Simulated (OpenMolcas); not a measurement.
# Ru⁴⁺ among point charges: CASSCF and CASPT2 levels and susceptibility, part 2 of 2

Aim: the splitting of the states of Ru⁴⁺ in the field of 4 point charges, its lowest levels with spin-orbit coupling and its magnetic susceptibility.

OpenMolcas 26.06; ANO-RCC-VDZP, DKH2, active space 4 electrons in 5 orbitals (4d), orbitals: per spin and parity. Surroundings: 4 point charges of -1 e arranged as a tetrahedron (Td), 1.88 Å from the ion. Earlier steps stand in the parts before.

### 7 CASPT2: IPEA 0.25, imaginary shift 0.1 (closed shells correlated: 4s 4p)

a.inp reads:

```
>>> COPY JOB001 $Project.JobIph
&CASPT2
Multistate=5 1 2 3 4 5
NoMult
Frozen=14
IPEA=0.25
Imaginary=0.1
MaxIter=60
WThr=0.0 0.3 0.05
PrWF=0.5
NoMix
>>> COPY JOB002 $Project.JobIph
&CASPT2
Multistate=45 1 2 3 4 5 6 7 8 9 10 11 12 13 14 15 16 17 18 19 20 21 22
23 24 25 26 27 28 29 30 31 32 33 34 35 36 37 38 39 40 41 42 43 44 45
NoMult
Frozen=14
IPEA=0.25
Imaginary=0.1
MaxIter=60
WThr=0.0 0.3 0.05
PrWF=0.5
NoMix
>>> COPY JOB003 $Project.JobIph
&CASPT2
Multistate=50 1 2 3 4 5 6 7 8 9 10 11 12 13 14 15 16 17 18 19 20 21 22
23 24 25 26 27 28 29 30 31 32 33 34 35 36 37 38 39 40 41 42 43 44 45 46
47 48 49 50
NoMult
Frozen=14
IPEA=0.25
Imaginary=0.1
MaxIter=60
WThr=0.0 0.3 0.05
PrWF=0.5
NoMix
```

What it wrote:

```text
Orbital specifications:
      -----------------------

      Symmetry species                           1
                                                 a
      Frozen orbitals                           14
      Inactive orbitals                          4
      Active orbitals                            5
      Secondary orbitals                        20
      Deleted orbitals                           0
      Number of basis functions                 43
Type of calculation                        SS-CASPT2
      Fock operator                              state-specific
      IPEA shift                                 0.25
      Real shift                                 0.00
      Imaginary shift                            0.10
      The input orbitals will be transformed to quasi-canonical
Reference energy:       -4528.4343641829
      E2 (Non-variational):      -0.2203969249
      Shift correction:          -0.0001000776
      E2 (Variational):          -0.2204970025
      Total energy:           -4528.6548611854
      Residual norm:              0.0000001201
      Reference weight:           0.95649
      Contributions to the CASPT2 correlation energy
      Active & Virtual Only:         -0.0310177727
      One Inactive Excited:          -0.1094693721
      Two Inactive Excited:          -0.0799097801
Reference energy:       -4528.4343641829
      E2 (Non-variational):      -0.2204194927
      Shift correction:          -0.0001001266
      E2 (Variational):          -0.2205196192
      Total energy:           -4528.6548838022
      Residual norm:              0.0000001209
      Reference weight:           0.95648
      Contributions to the CASPT2 correlation energy
      Active & Virtual Only:         -0.0310171506
      One Inactive Excited:          -0.1094856156
      Two Inactive Excited:          -0.0799167264
::    CASPT2 Root  1     Total energy:  -4528.65486119
::    CASPT2 Root  2     Total energy:  -4528.65488380
::    CASPT2 Root  3     Total energy:  -4528.65488425
::    CASPT2 Root  4     Total energy:  -4528.64376462
::    CASPT2 Root  5     Total energy:  -4528.64381362
Orbital specifications:
      -----------------------

      Symmetry species                           1
                                                 a
      Frozen orbitals                           14
      Inactive orbitals                          4
      Active orbitals                            5
      Secondary orbitals                        20
      Deleted orbitals                           0
      Number of basis functions                 43
Type of calculation                        SS-CASPT2
      Fock operator                              state-specific
      IPEA shift                                 0.25
      Real shift                                 0.00
      Imaginary shift                            0.10
      The input orbitals will be transformed to quasi-canonical
Reference energy:       -4528.3507215858
      E2 (Non-variational):      -0.2220915602
      Shift correction:          -0.0001030402
      E2 (Variational):          -0.2221946004
      Total energy:           -4528.5729161863
      Residual norm:              0.0000000402
      Reference weight:           0.95619
      Contributions to the CASPT2 correlation energy
      Active & Virtual Only:         -0.0297109102
      One Inactive Excited:          -0.1140850837
      Two Inactive Excited:          -0.0782955663
Reference energy:       -4528.3507215858
      E2 (Non-variational):      -0.2220132849
      Shift correction:          -0.0001028225
      E2 (Variational):          -0.2221161074
      Total energy:           -4528.5728376933
      Residual norm:              0.0000000405
      Reference weight:           0.95623
      Contributions to the CASPT2 correlation energy
      Active & Virtual Only:         -0.0296858922
      One Inactive Excited:          -0.1140404313
      Two Inactive Excited:          -0.0782869614
::    CASPT2 Root  1     Total energy:  -4528.57291619
::    CASPT2 Root  2     Total energy:  -4528.57283769
::    CASPT2 Root  3     Total energy:  -4528.57255729
::    CASPT2 Root  4     Total energy:  -4528.56997883
::    CASPT2 Root  5     Total energy:  -4528.56959092
::    CASPT2 Root  6     Total energy:  -4528.56965921
::    CASPT2 Root  7     Total energy:  -4528.56602283
::    CASPT2 Root  8     Total energy:  -4528.56611396
::    CASPT2 Root  9     Total energy:  -4528.56599518
::    CASPT2 Root 10     Total energy:  -4528.56233865
::    CASPT2 Root 11     Total energy:  -4528.56253331
::    CASPT2 Root 12     Total energy:  -4528.56231341
::    CASPT2 Root 13     Total energy:  -4528.56234047
::    CASPT2 Root 14     Total energy:  -4528.56234708
::    CASPT2 Root 15     Total energy:  -4528.55956724
::    CASPT2 Root 16     Total energy:  -4528.55959306
::    CASPT2 Root 17     Total energy:  -4528.55974194
::    CASPT2 Root 18     Total energy:  -4528.55428888
::    CASPT2 Root 19     Total energy:  -4528.55391620
::    CASPT2 Root 20     Total energy:  -4528.55445312
::    CASPT2 Root 21     Total energy:  -4528.55463909
::    CASPT2 Root 22     Total energy:  -4528.55345245
::    CASPT2 Root 23     Total energy:  -4528.55347619
::    CASPT2 Root 24     Total energy:  -4528.55355078
::    CASPT2 Root 25     Total energy:  -4528.54877943
::    CASPT2 Root 26     Total energy:  -4528.54852655
::    CASPT2 Root 27     Total energy:  -4528.54362447
::    CASPT2 Root 28     Total energy:  -4528.54110983
::    CASPT2 Root 29     Total energy:  -4528.54112541
::    CASPT2 Root 30     Total energy:  -4528.54111275
Orbital specifications:
      -----------------------

      Symmetry species                           1
                                                 a
      Frozen orbitals                           14
      Inactive orbitals                          4
      Active orbitals                            5
      Secondary orbitals                        20
      Deleted orbitals                           0
      Number of basis functions                 43
Type of calculation                        SS-CASPT2
      Fock operator                              state-specific
      IPEA shift                                 0.25
      Real shift                                 0.00
      Imaginary shift                            0.10
      The input orbitals will be transformed to quasi-canonical
Reference energy:       -4528.3151099453
      E2 (Non-variational):      -0.2214400861
      Shift correction:          -0.0000953048
      E2 (Variational):          -0.2215353909
      Total energy:           -4528.5366453362
      Residual norm:              0.0000004659
      Reference weight:           0.95743
      Contributions to the CASPT2 correlation energy
      Active & Virtual Only:         -0.0288089820
      One Inactive Excited:          -0.1146041086
      Two Inactive Excited:          -0.0780269954
Reference energy:       -4528.3089466080
      E2 (Non-variational):      -0.2239769043
      Shift correction:          -0.0001011863
      E2 (Variational):          -0.2240780906
      Total energy:           -4528.5330246987
      Residual norm:              0.0000008990
      Reference weight:           0.95604
      Contributions to the CASPT2 correlation energy
      Active & Virtual Only:         -0.0279195850
      One Inactive Excited:          -0.1196057041
      Two Inactive Excited:          -0.0764516151
::    CASPT2 Root  1     Total energy:  -4528.53664534
::    CASPT2 Root  2     Total energy:  -4528.53302470
::    CASPT2 Root  3     Total energy:  -4528.53344318
::    CASPT2 Root  4     Total energy:  -4528.53270485
::    CASPT2 Root  5     Total energy:  -4528.52780873
::    CASPT2 Root  6     Total energy:  -4528.52776399
::    CASPT2 Root  7     Total energy:  -4528.52783387
::    CASPT2 Root  8     Total energy:  -4528.52483267
::    CASPT2 Root  9     Total energy:  -4528.52497291
::    CASPT2 Root 10     Total energy:  -4528.52035199
::    CASPT2 Root 11     Total energy:  -4528.51983776
::    CASPT2 Root 12     Total energy:  -4528.52001961
::    CASPT2 Root 13     Total energy:  -4528.51992295
::    CASPT2 Root 14     Total energy:  -4528.52553252
::    CASPT2 Root 15     Total energy:  -4528.52380491
::    CASPT2 Root 16     Total energy:  -4528.52382262
::    CASPT2 Root 17     Total energy:  -4528.52393650
::    CASPT2 Root 18     Total energy:  -4528.51678677
::    CASPT2 Root 19     Total energy:  -4528.51660976
::    CASPT2 Root 20     Total energy:  -4528.51399374
::    CASPT2 Root 21     Total energy:  -4528.51423395
::    CASPT2 Root 22     Total energy:  -4528.51394769
::    CASPT2 Root 23     Total energy:  -4528.50946526
::    CASPT2 Root 24     Total energy:  -4528.49852740
::    CASPT2 Root 25     Total energy:  -4528.49876318
::    CASPT2 Root 26     Total energy:  -4528.49885740
::    CASPT2 Root 27     Total energy:  -4528.48651781
::    CASPT2 Root 28     Total energy:  -4528.48690411
::    CASPT2 Root 29     Total energy:  -4528.47644723
::    CASPT2 Root 30     Total energy:  -4528.47331512
```

Time for this run: 7.3 s (1 thread of Intel Xeon 6975P-C (Granite Rapids), shared host).

SS-CASPT2: lowest energy less the reference's lowest, -0.2205 hartree; reference weights 0.943 to 0.957.

States without spin-orbit coupling:

```
state  degeneracy  E (cm-1)  free-ion L (%)
  5T2           3         0         D (100)
   5E           2      2433         D (100)
  3T1           3     18020          H (81)
  3T2           3     18685          H (92)
  3T1           3     19496          H (74)
   3E           2     20288          H (97)
  3T1           3     20311          P (68)
  3T2           3     20903          F (49)
  3A2           1     22000         F (100)
  3T1           3     22092          F (52)
  3T2           3     22251          G (54)
   3E           2     23313          G (96)
  3A1           1     24417         G (100)
  3T1           3     24968          G (71)
  1A1           1     25949          I (60)
  1T1           3     26736          I (77)
  3T2           3     27353          D (98)
  1T2           3     27890          I (98)
  1A1           1     28388          G (53)
   1E           2     28526          I (52)
  1T1           3     28756          G (76)
   3E           2     28767          D (99)
  1A2           1     29525          I (99)
  1T2           3     29618          I (91)
```

With spin-orbit coupling:

| E (cm-1) | Degeneracy | Label | 2S+1 |
| --- | --- | --- | --- |
| 0 | 1 | A1 | 5 |
| 440 | 3 | T1 | 5 |
| 960 | 3 | T2 | 5 |
| 1520 | 2 | E | 5 |
| 1920 | 3 | T1 | 5 |
| 2500 | 3 | T2 | 5 |
| 4180 | 1 | A2 | 5 |
| 4420 | 3 | T2 | 5 |
| 4590 | 2 | E | 5 |
| 4670 | 3 | T1 | 5 |
| 4750 | 1 | A1 | 5 |
| 17200 | 1 | A1 | 3 |
| 18830 | 3 | T1 | 3 |
| 18830 | 2 | E | 3 |
| 19500 | 3 | T2 | 3 |
| 19600 | 1 | A1 | 3 |
| 19620 | 3 | T1 | 3 |
| 19990 | 3 | T2 | 3 |
| 20270 | 1 | A2 | 3 |
| 20500 | 3 | T1 | 3 |
| 20580 | 2 | E | 3 |
| 20780 | 2 | E | 3 |
| 20850 | 3 | T2 | 3 |
| 21110 | 3 | T1 | 3 |

Powder χT (cm³ K/mol): 0.01 at 2 K, 0.01 at 5 K, 0.03 at 10 K, 0.06 at 20 K, 0.15 at 50 K, 0.30 at 100 K, 0.45 at 150 K, 0.59 at 200 K, 0.72 at 250 K, 0.82 at 300 K.

### 8 The methods side by side

A. CASSCF
B. SS-CASPT2, IPEA 0.25, imaginary shift 0.1 (closed shells correlated: 4s 4p)

```
method  ground state  first state of that spin (cm-1)  first gap with spin-orbit (cm-1)  χT at 300 K
     A           5T2                          5E 2128                             432.2         0.81
     B           5T2                          5E 2433                             439.0         0.82
```

### 9 Results

What follows sums up all 2 parts.

| quantity | value |
| --- | --- |
| method | SS-CASPT2, IPEA 0.25, imaginary shift 0.1 (closed shells correlated: 4s 4p) |
| spin-free ground state | 5T2, 3-fold in its orbital part |
| first state of the same spin within the active space | 5E at 2430 cm⁻¹ |
| lowest level | 1-fold A1 |
| next level | 439.0 cm⁻¹ |
| χT at 300 K | 0.82 cm³ K/mol |
| effective moment at 300 K | 2.57 μB |

Cost by method:

```
                                              method  time of its own steps  time with the reference
                                           A. CASSCF                   19 s                     19 s
B. SS-CASPT2, IPEA 0.25, imaginary shift 0.1, +4s 4p                  7.3 s                     27 s
```

Times are of one thread on a shared host.

**Reading.** The spin-free ground state (5T2) comes to 100 % from free-ion D terms and keeps the highest spin of the shell. χT at 300 K is 0.82, against 3.01 cm³ K/mol for the spin alone, so spin-orbit coupling lowers it. An active space of the d shell alone favours high spin; real ions in strong fields can be low spin. CASPT2 does not keep the components of a term degenerate, and the means are used. The field of point charges can differ much from that of real complexes. Point charges carry no covalency, so the field is a model and not that of real ligands.
